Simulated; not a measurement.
**Al2Ni3: properties at the relaxed cell**

This session takes Al2Ni3 and sets out to compute bands, density of states and charges, compare with the cell as listed and fit an equation of state.

Computed with an electronic-structure code (DFT r2SCAN, scalar-relativistic, plane waves, PAW, unless a step's input says otherwise).

1 further run of the same task is left out (set aside as unsound or not needed).

### 1 The structure to begin with

Symmetry: P4/mmm, No. 123, tetragonal system. Conventional cell: a = 2.862 Å, b = 2.862 Å, c = 14.006 Å, α = 90.00°, β = 90.00°, γ = 90.00°. Al (site symmetry 4mm) has 9 Ni at 2.42 to 2.67 Å in its first shell of neighbours. Around Al (site symmetry 4mm) lie 8 Ni at 2.48 Å. Ni (site symmetry 4mm) is surrounded by 4 Al at 2.42 Å and 10 Ni at 2.43 to 2.86 Å. Ni (site symmetry 4mm) has 8 Al at 2.48 to 2.49 Å and 6 Ni at 2.79 to 2.87 Å in its first shell of neighbours. Ni (site symmetry 4/mmm) is surrounded by 8 Al at 2.48 Å. Ni (site symmetry 4/mmm) has 8 Ni at 2.43 Å and 2 Al at 2.67 Å in its first shell of neighbours.

As a file:

```
Al Ni
1.0
     2.86174    0.00000    0.00000
     0.00000    2.86174    0.00000
     0.00000    0.00000   14.00633
Al Ni
4 6
Direct
  0.50000 0.50000 0.19095
  0.50000 0.50000 0.39745
  0.50000 0.50000 0.60255
  0.50000 0.50000 0.80905
  0.00000 0.00000 0.90398
  0.00000 0.00000 0.09602
  0.00000 0.00000 0.29504
  0.00000 0.00000 0.50000
  0.00000 0.00000 0.70496
  0.50000 0.50000 0.00000
```

It goes back to an entry of the Materials Project, which need not be the stable form.

It is the result of an earlier relaxation at this level (volume 11.47 Å³/atom; gap on the mesh: none (metal), site moments up to 0.5 μB).

### 2 Static run: bands, density of states and charges

File input.yaml:

```yaml
crystal:
  lattice:
    - [2.8617363098, 0.0, 0.0]
    - [0.0, 2.8617363098, 0.0]
    - [0.0, 0.0, 14.0063278399]
  atoms:
    - { symbol: Al, position: [0.5, 0.5, 0.1909463661] }
    - { symbol: Al, position: [0.5, 0.5, 0.397450019] }
    - { symbol: Al, position: [0.5, 0.5, 0.602549981] }
    - { symbol: Al, position: [0.5, 0.5, 0.8090536339] }
    - { symbol: Ni, position: [0.0, 0.0, 0.9039772584] }
    - { symbol: Ni, position: [0.0, 0.0, 0.0960227416] }
    - { symbol: Ni, position: [0.0, 0.0, 0.2950441708] }
    - { symbol: Ni, position: [0.0, 0.0, 0.5] }
    - { symbol: Ni, position: [0.0, 0.0, 0.7049558292] }
    - { symbol: Ni, position: [0.5, 0.5, 0.0], spin: 0.59 }
basis:
  ecutwfc: 500
kpoints:
  mp_grid: { grid: [12, 12, 4] }
  band_path:
    path:
      - [[0.0, 0.0, 0.0], [0.0, 0.5, 0.0], [0.5, 0.5, 0.0], [0.0, 0.0, 0.0], [0.0, 0.0, 0.5], [0.0, 0.5, 0.5], [0.5, 0.5, 0.5], [0.0, 0.0, 0.5]]
      - [[0.0, 0.5, 0.0], [0.0, 0.5, 0.5]]
      - [[0.5, 0.5, 0.0], [0.5, 0.5, 0.5]]
    npoints: 14
hamiltonian:
  xc: r2scan
scf:
  occupations: { method: gaussian, width: 0.1 }
  n_extra_bands: 25
output:
  forces: true
  stress: true
  eigenvalues: true
  populations: true
  dos: { projected: true, de: 0.02, nscf_kmesh: { grid: [18, 18, 6] } }
  bader: true
  write_density: true
  write_potential: true
  elf: true
  volumetric_format: npy
magnetization:
  spin_polarized: true
checkpoint:
  read: start.run
  write: ck
  compress: false
  write_wavefunctions: false
  write_every: 100000
```

Started as:

```console
$ dft run input.yaml --threads 2 --pin off --max-ram 5120MiB --backend cpu --events-out ev --progress --plain --runs-dir out
```

Log:

```text
Warning: checkpoint.read: spin seed differs: saved fcabe9723723…, current b2a6c09f2e45…; the loaded state replaces the seed-built initial guess (but the starting_ns of a DFT+U solve that opens without the state's occupation matrices), so the run may converge into the producing seed's basin, or, where the symmetry group that follows from this deck's starting moments and starting_ns does not hold the saved magnetisation, lose that magnetisation at its first build. Where atoms have moved since the state was saved, this difference can also decide whether moments are moved with them. A self-consistent run of this deck without the state starts from its starting moments and, under a DFT+U term, its starting_ns
Warning: RAYON_NUM_THREADS=2 ignored (pool sized by the plan → 2); use --threads N
scf.n_extra_bands = 25 over 60 filled bands (N_el = 120.0): the run solves 85 bands
Engine: dft, x86_64-unknown-linux-gnu
Pseudopotentials: kind: paw
Pseudopotential: Al, paw, valence charge 3, recommended cutoff 500 eV (meta_gga), Al.paw
Pseudopotential: Ni, paw, valence charge 18, recommended cutoff 500 eV (meta_gga), Ni.paw
Functional definition: r2SCAN
  parameter k0 = 0.174
  parameter k1 = 0.065
  parameter a1 = 4.9479
  exchange = r2scan_x(k0 = k0, k1 = k1, a1 = a1)
  correlation = r2scan_c
Crystal: 10 atoms, lattice volume = 114.705 Å³
Basis set: ecut = 500 eV, 2955 PW (Γ), exchange–correlation on 96×96×432 points (64 copies of the dense FFT grid, shifted against one another)
Bands: 85, of which v1, the nominal top of the filled ones, is band 60 counted from 1 (59 counted from 0)
Symmetry: 16 space group operations
Space group: P4/mmm (ITA 123), of the structure as read, at distance tolerance 4.9e-5 Å
Magnetic group: BNS 123.339 (UNI 999), of the structure as read, at distance tolerance 4.9e-5 Å
k-points: 84 of 576
Non-local potential: Al, projectors of the file, l = 0: 2, l = 1: 2, l = 2: 1
Non-local potential: Ni, projectors of the file, l = 0: 3, l = 1: 2, l = 2: 3, l = 3: 1
PAW form: soft (Blöchl's): semilocal exchange-correlation on the pseudo side does not see the compensation charge
PAW frozen core: Al, regenerated for the run's functional (the file was generated under x = pbe(κ = 0.804, μ = 0.2195149727645171), c = pbe(β = 0.06672455060314922))
PAW frozen core: Ni, regenerated for the run's functional (the file was generated under x = pbe(κ = 0.804, μ = 0.2195149727645171), c = pbe(β = 0.06672455060314922))
PAW one-centre angular grid: Al, 302 points (default); XC on 160 Gauss nodes
PAW one-centre angular grid: Ni, 590 points (default); XC on 160 Gauss nodes
Initial density: read from a saved state, or passed on in memory by an earlier SCF of this step, an earlier step, the calling program or the single point that the run made first
Stability of the state it starts from, as read at its close in the collinear treatment: not read, because the mixer in use, unlike msr1, does not test its closes by its own steps (another_mixer); its run was given moments
Starting moments: Σ|m| = 0.59 μB on 1 of 10 sites; this step starts from the density that it was given
Initial wavefunctions: pseudopotential atomic-orbital guess
Functional: x = r2scan, c = r2scan; τ floored in thin density (d = 2e-4 eV/Å³)
iter 1 solved again at ethr=5.29e-7 eV; its pass at ethr=3.10e-3 eV (dr2=6.34e-4 eV) is discarded
SCF iter   1: F=—  HF=-37238.623869 eV  |F-HF|=—  |Δ(HF+E_count)|=         —  Δρ=3.17e-7 (↑2.24e-7 ↓3.17e-7)  dr2=1.48e-10  dr2_τ=1.01e-11  dr2_m=9.53e-12  M=0.453 μB ∫|m|=0.707 μB  β_m=1.20  ethr=5.29e-7  ⟨swp⟩=5.1  Hψ=103598  notcnv=0  defer=8
eigensolver tolerance schedule: the retry pair's looser diagonalisation over-reported the residual by 4287068.31 of it (diagonalisation noise at an unbounded share of the residual, at the tolerance the schedule requests for it); recorded, not acted on — ethr = c·dr2/N_el stays at c = 1.0e-1
preconditioner: auto → Kerker (q_TF=auto, 2.749 Å⁻¹)  [metal: Δε(μ)=0.000 eV  Ē_g=10.678 eV  σ=0.100 eV  W_gap=0.00  n_scr=40 (ndim 8)  ℏωp=29.4 eV  f_vac=0.000  D(μ)=5.69/eV (n_scr^D=48)]
spin=Collinear: Kerker preconditioning applied to the charge; magnetization (m = ρ↑ − ρ↓) channel mixes plain (no charge-response kernel on spin).
SCF iter   2: F=—  HF=-37238.623863 eV  |F-HF|=—  |Δ(HF+E_count)|=   6.12e-6  Δρ=5.45e-7 (↑1.92e-7 ↓5.45e-7)  dr2=7.62e-10  dr2_τ=9.44e-12  dr2_m=4.35e-11  M=0.453 μB ∫|m|=0.707 μB  β_m=1.20  ethr=1.00e-12  ⟨swp⟩=16.1  Hψ=118588  notcnv=0  κ⁻¹=1.0e0(r=1)
SCF iter   3: F=-37238.623863 eV  HF=-37238.623863 eV  |F-HF|=3.64e-11  |Δ(HF+E_count)|=  1.46e-11  Δρ=1.39e-7 (↑1.34e-7 ↓1.39e-7)  dr2=5.06e-11  dr2_τ=4.27e-12  dr2_m=1.29e-12  M=0.453 μB ∫|m|=0.707 μB  ethr=1.00e-12  ⟨swp⟩=4.8  Hψ=62014  notcnv=0
SCF 1 converged in 3 iterations: F = -37238.623863 eV  dr2 = 5.06e-11
this state was not tested for a lower state beside it, because the mixer in use, unlike msr1, does not test its closes by its own steps (another_mixer; see scf.mixing.algorithm and scf.lower_state_search)
NSCF: frozen V_eff on 129 k-points
NSCF: frozen V_eff on 220 k-points
SCF converged after 3 iterations
Magnetization: 0.4528 μB (60.2264 up, 59.7736 down)
Absolute magnetization: 0.7540 μB (∫|ρ↑−ρ↓|, with the PAW one-centre terms)
Spin contamination: 0.1503 ħ² per cell (⟨S²⟩ above its minimum at these occupations)
Per-site moments (μB) at R_I (Å): [(-0.0009179718256090088, 0.9987630308645683), (0.00013496021283782158, 1.0231388405374064), (0.00013496021283792778, 1.0231388405374067), (-0.0009179718256089758, 0.9987630308645683), (-0.021600193651277765, 0.9987630308645683), (-0.021600193651277924, 0.9987630308645683), (-0.003597689380601355, 1.0231388405374064), (0.00797064311541999, 1.0236206249793942), (-0.0035976893806011823, 1.0231388405374067), (0.5364575872255053, 1.0022640853472995)]
Free energy (F): -37238.623863 eV
Harris-Foulkes:  -37238.623863 eV  (|F-HF|=3.64e-11)
Internal energy: -37238.595425 eV  (E = F + TS)
E sigma→0 (E₀):  -37238.609644 eV
Entropy (-TS):   -0.028438 eV (-2.844 meV/atom)
Fermi energy:    14.947484 eV
--- Per-component energies (eV) ---
  E_band       = -2072.810067
  E_kinetic    = 1813.660278
  E_local      = -30268.087945  (includes V_loc(G=0)·N_el)
  E_nonlocal   = 3893.852813
  E_hartree    = 13339.784039
  E_xc         = -627.108589
  E_vxc        = -839.495174  (∫ρ·V_xc dr)
  E_paw        = -11776.035740  (= ΣΔE_a)
  E_vpaw       = -3411.448120  (= ΣTr[D̂ρ^β])
  E_aug_tail   = 0.001414  (compensation charges beyond the density's cutoff)
  E_vtau       = 59.137041  (kinetic-family band-sum trace: ∫τ·v_τ [+ j·A + Jᵃ·Aᵃ] dr)
  E_ewald      = -13612.620851
  E_core_change = -2.040844  (= ΣΔE_core)
  E_smearing   = -0.028438  (= −TS)
  E_closure    = -0.000000  (closes the sum)
  Σ components = -37238.623863   (vs F -37238.623863, Δ=0.00e0)
--- Forces (eV/Å), atoms counted from 1 ---
  atom   1  Al     0.00000000     0.00000000     0.00287655
  atom   2  Al     0.00000000     0.00000000     0.00091661
  atom   3  Al     0.00000000     0.00000000    -0.00091661
  atom   4  Al     0.00000000     0.00000000    -0.00287655
  atom   5  Ni     0.00000000     0.00000000     0.00104037
  atom   6  Ni     0.00000000     0.00000000    -0.00104037
  atom   7  Ni     0.00000000     0.00000000    -0.00222982
  atom   8  Ni     0.00000000     0.00000000     0.00000000
  atom   9  Ni     0.00000000     0.00000000     0.00222982
  atom  10  Ni     0.00000000     0.00000000     0.00000000
  max |Σ_I F_I| component: 2.17e-19 eV/Å
--- Stress (GPa, compression-positive) ---
       -0.004703       0.000000       0.000000
        0.000000      -0.004703       0.000000
        0.000000       0.000000       0.003994
  P = ⅓ Tr σ = -0.0018 GPa (-0.018 kbar)
--- Band table (eV; the first three rows and the last of 168) ---
  k-point 0 ↑: bands = ["-92.0575", "-92.0572", "-92.0560", "-92.0343", "-91.7322", "-91.7319", "-50.9947", "-50.9885", "-50.9861", "-50.9861", "-50.9819", "-50.9819", "-50.9818", "-50.9818", "-50.9753", "-50.9753", "-50.9750", "-50.9152", "-50.7125", "-50.6752", "-50.6342", "-50.6342", "-50.6252", "-50.6252", "3.2502", "3.9582", "4.5796", "6.3889", "7.1134", "9.8359", "9.8958", "10.9263", "10.9728", "11.4896", "11.5817", "11.6080", "11.7295", "11.9497", "12.3499", "12.6097", "12.6097", "12.7700", "12.7700", "12.7965", "12.7965", "12.8697", "13.1753", "13.1753", "13.2363", "13.2363", "13.3182", "13.3573", "13.3854", "13.4982", "13.6743", "13.9626", "13.9626", "14.1771", "14.5183", "14.6190", "15.0351", "17.8770", "18.0082", "21.1663", "21.1663", "22.1623", "22.1623", "22.6758", "22.7798", "22.7798", "23.4207", "23.4949", "23.6621", "23.6701", "24.6269", "25.2589", "25.2589", "25.3200", "25.3200", "27.4945", "28.1968", "29.1642", "29.1642", "29.7627", "29.7928"]
  k-point 1 ↑: bands = ["-92.0575", "-92.0572", "-92.0560", "-92.0343", "-91.7322", "-91.7319", "-50.9947", "-50.9885", "-50.9861", "-50.9861", "-50.9819", "-50.9819", "-50.9818", "-50.9818", "-50.9753", "-50.9753", "-50.9750", "-50.9152", "-50.7125", "-50.6752", "-50.6341", "-50.6341", "-50.6252", "-50.6252", "3.2711", "3.8547", "4.7677", "6.0236", "7.5662", "9.1571", "10.4056", "10.9265", "11.0102", "11.4366", "11.5713", "11.6079", "11.7521", "11.9346", "12.3527", "12.6129", "12.6129", "12.7233", "12.7233", "12.8682", "12.8682", "12.8697", "13.0938", "13.0938", "13.2924", "13.2924", "13.3176", "13.3589", "13.3844", "13.4981", "13.6743", "13.9598", "13.9598", "14.1790", "14.5183", "14.5462", "15.3030", "16.8360", "19.1607", "21.2064", "21.2064", "21.9685", "21.9685", "21.9724", "23.0841", "23.0841", "23.4207", "23.4949", "23.6619", "23.6702", "24.5387", "24.5387", "25.2408", "26.0722", "26.0722", "27.1204", "28.4146", "28.4475", "28.4475", "29.6660", "30.6244"]
  k-point 2 ↑: bands = ["-92.0575", "-92.0571", "-92.0560", "-92.0343", "-91.7322", "-91.7319", "-50.9947", "-50.9885", "-50.9861", "-50.9861", "-50.9819", "-50.9819", "-50.9818", "-50.9818", "-50.9753", "-50.9753", "-50.9750", "-50.9152", "-50.7125", "-50.6751", "-50.6341", "-50.6341", "-50.6252", "-50.6252", "3.2961", "3.7697", "4.9902", "5.7097", "8.1236", "8.5686", "10.5997", "10.9267", "11.0953", "11.3482", "11.5626", "11.6078", "11.7763", "11.9162", "12.3554", "12.6168", "12.6168", "12.7009", "12.7009", "12.8697", "12.9458", "12.9458", "13.0079", "13.0079", "13.3171", "13.3221", "13.3221", "13.3605", "13.3833", "13.4980", "13.6743", "13.9570", "13.9570", "14.1810", "14.5007", "14.5183", "15.9046", "15.9645", "20.0728", "21.1059", "21.2580", "21.2580", "21.8191", "21.8191", "23.4207", "23.4561", "23.4561", "23.4950", "23.6618", "23.6704", "24.0614", "24.0614", "25.9335", "26.5550", "26.5550", "26.6040", "27.9141", "27.9141", "28.5770", "29.5789", "30.7377"]
  k-point 83 ↓: bands = ["-92.0605", "-92.0605", "-92.0396", "-91.7540", "-91.7521", "-91.1798", "-51.0107", "-51.0107", "-51.0107", "-51.0107", "-51.0005", "-51.0005", "-50.9956", "-50.9936", "-50.9539", "-50.7300", "-50.7047", "-50.6955", "-50.6955", "-50.6817", "-50.6817", "-50.1633", "-50.0896", "-50.0896", "9.5025", "9.7084", "10.2754", "10.3654", "10.6041", "10.6041", "10.8139", "10.8139", "10.8963", "11.0830", "11.0860", "11.0860", "11.5432", "11.5432", "11.5481", "12.3154", "12.3154", "12.3840", "12.4792", "12.4792", "12.9610", "13.5530", "13.5530", "13.7480", "13.7480", "13.8354", "13.9047", "13.9156", "13.9266", "14.1179", "14.1275", "14.1519", "14.4250", "15.0471", "15.6806", "15.6806", "15.9338", "15.9338", "16.6007", "16.6942", "16.8357", "16.9183", "17.8412", "18.1208", "18.5390", "18.8110", "18.8110", "19.3464", "20.2595", "20.4076", "20.4076", "21.2481", "21.8401", "23.4819", "23.8009", "23.9516", "23.9516", "23.9725", "23.9725", "24.5504", "26.8540"]
--- Löwdin populations: 10 sites ---
  site symbol       q [e]    m [muB]
     0     Al      3.3800    -0.0039
     1     Al      3.2933     0.0001
     2     Al      3.2933     0.0001
     3     Al      3.3800    -0.0039
     4     Ni     17.6523    -0.0201
     5     Ni     17.6523    -0.0201
     6     Ni     17.5235    -0.0030
     7     Ni     17.5244     0.0075
     8     Ni     17.5235    -0.0030
     9     Ni     17.6707     0.5195
  spilling = 0.009222 (of n_electrons = 120.000000)
--- Bader charges: 10 sites ---
  site symbol  charge [e]  shift [e]    m [muB]
     0     Al      1.9412     0.0004    -0.0010
     1     Al      1.8726     0.0014     0.0001
     2     Al      1.8725     0.0014     0.0001
     3     Al      1.9412     0.0004    -0.0010
     4     Ni     -1.0230     0.0006    -0.0314
     5     Ni     -1.0230     0.0006    -0.0314
     6     Ni     -1.7932     0.0013    -0.0022
     7     Ni     -1.8665     0.0013     0.0059
     8     Ni     -1.7932     0.0013    -0.0022
     9     Ni     -0.1284     0.0015     0.5157
  estimated error of the sums over rays = 6.2e-4 e
```

Wall time 3 min (2 threads of Intel Xeon 6975P-C (Granite Rapids), shared host); peak memory 2.5 GiB.

start.run is the saved state of the run that this one goes on from.

Per atom:

```
atom  moment in the atom's sphere (μB)  Löwdin electrons  Bader charge (e)  Bader volume (Å³)
 Al1                              0.00              3.38             +1.94                5.4
 Al2                              0.00              3.29             +1.87                5.8
 Al3                              0.00              3.29             +1.87                5.8
 Al4                              0.00              3.38             +1.94                5.4
 Ni5                             -0.02             17.65             -1.02               14.2
 Ni6                             -0.02             17.65             -1.02               14.2
 Ni7                              0.00             17.52             -1.79               17.5
 Ni8                              0.01             17.52             -1.87               17.7
 Ni9                              0.00             17.52             -1.79               17.5
Ni10                              0.54             17.67             -0.13               11.2
```

The Löwdin counts miss 1.11 of the 120 electrons, which the atomic orbitals do not span, so they are no charges.

From bands.tsv, the levels nearest the Fermi level at the path's corners, in eV from the Fermi level:

```tsv
point	band 58 dn	band 60 up	band 59 dn	band 60 dn	band 61 up	band 61 dn	band 62 up	band 62 dn
Γ	-0.57	-0.33	-0.23	-0.14	0.09	0.03	2.93	2.91
X	-0.74	-0.63	-0.65	-0.41	-0.49	-0.27	-0.41	-0.11
M	-0.18	-0.25	-0.18	0.10	1.65	1.65	1.71	1.70
Γ	-0.57	-0.33	-0.23	-0.14	0.09	0.03	2.93	2.91
Z	-0.51	-0.43	-0.46	-0.14	0.96	0.98	1.02	1.01
R	-0.68	-0.63	-0.66	-0.41	-0.49	-0.27	-0.41	-0.11
A	0.10	0.75	0.73	0.73	0.93	0.99	0.93	0.99
Z	-0.51	-0.43	-0.46	-0.14	0.96	0.98	1.02	1.01
X	-0.74	-0.63	-0.65	-0.41	-0.49	-0.27	-0.41	-0.11
R	-0.68	-0.63	-0.66	-0.41	-0.49	-0.27	-0.41	-0.11
M	-0.18	-0.25	-0.18	0.10	1.65	1.65	1.71	1.70
A	0.10	0.75	0.73	0.73	0.93	0.99	0.93	0.99
```

States per cell in windows of 1 eV, from dos.tsv and pdos.tsv (zero at the Fermi level):

```csv
from,to,total,Al 3s,Al 3p,Ni 4s,Ni 3d
-8,-7,1.78,0.54,0.74,0.32,0.15
-7,-6,2.27,0.61,0.88,0.33,0.41
-6,-5,3.04,0.59,1.00,0.43,0.98
-5,-4,5.60,0.36,1.54,0.65,2.97
-4,-3,11.59,0.16,1.84,0.35,9.02
-3,-2,18.57,0.04,1.00,0.27,16.90
-2,-1,14.69,0.04,0.58,0.17,13.58
-1,0,11.05,0.09,0.80,0.21,9.80
0,1,3.75,0.16,0.90,0.26,2.20
1,2,2.37,0.18,0.71,0.28,0.86
2,3,2.31,0.23,0.60,0.57,0.52
3,4,3.36,0.73,0.92,0.51,0.65
4,5,3.31,0.72,0.98,0.58,0.45
5,6,3.25,0.60,1.19,0.51,0.33
```

Below -8 eV lie 51 or so more states.

Density in a lattice plane of the grid's cell (edges 2.86 and 14.01 Å, at 0.500 of the third edge), which holds Al and Ni.

Values in e/Å³, 12 rows by 6 columns:
```
 0.24  0.25  0.28  0.30  0.28  0.25
 0.24  0.24  0.13  0.07  0.13  0.24
 0.24  0.24  0.23  0.19  0.23  0.24
 0.24  0.25  0.24  0.21  0.24  0.25
 0.23  0.23  0.11  0.06  0.11  0.23
 0.25  0.24  0.23  0.23  0.23  0.24
 0.23  0.23  0.11  0.06  0.11  0.23
 0.24  0.25  0.24  0.21  0.24  0.25
 0.24  0.24  0.23  0.19  0.23  0.24
 0.24  0.24  0.13  0.07  0.13  0.24
 0.24  0.25  0.28  0.30  0.28  0.25
 0.20  0.51  8.70 51.28  8.70  0.51
```
Columns run along the first of these edges and rows up along the second, over one cell in 6 and 12 even steps from the bottom left corner. Atoms in the plane (fractional): Al at (0.50, 0.19), Al at (0.50, 0.40), Al at (0.50, 0.60), Al at (0.50, 0.81), Ni at (0.50, 0.00).

ELF in the same plane.

Ten even steps from ' ' (0.01) to '@' (0.68):
```
==--::--::--
==++******++
**##--..--##
##**      **
******==****
==++######++
**##++::++##
##**      **
**##**--**##
==++######++
**##**--**##
##**      **
**##++::++##
==++######++
******==****
##**      **
**##--..--##
==++******++
==--::--::--
==::++@@++::
```
Columns run along the first of these edges and rows up along the second, over one cell in 6 and 20 even steps from the bottom left corner. Atoms in the plane (fractional): Al at (0.50, 0.19), Al at (0.50, 0.40), Al at (0.50, 0.60), Al at (0.50, 0.81), Ni at (0.50, 0.00).

Both are smooth fields of the valence electrons: close to the nuclei they are not physical.

Spin density (up less down) in a lattice plane of the grid's cell (edges 2.86 and 14.01 Å, at 0.500 of the third edge), which holds Al and Ni.

Ten even steps from ' ' (-0.01 e/Å³) to '@' (1.91 e/Å³):
```
            
            
            
            
            
            
            
            
            
            
            
            
            
            
            
            
            
            
            
    ::@@::  
```
Columns run along the first of these edges and rows up along the second, over one cell in 6 and 20 even steps from the bottom left corner. Atoms in the plane (fractional): Al at (0.50, 0.19), Al at (0.50, 0.40), Al at (0.50, 0.60), Al at (0.50, 0.81), Ni at (0.50, 0.00).

Outside the cores ELF peaks at 0.52 in the shell around Al, 1.1 Å from Al; 0.52 on the Al–Al line, 1.3 Å from Al.

(Continued in part 2 of 3.)
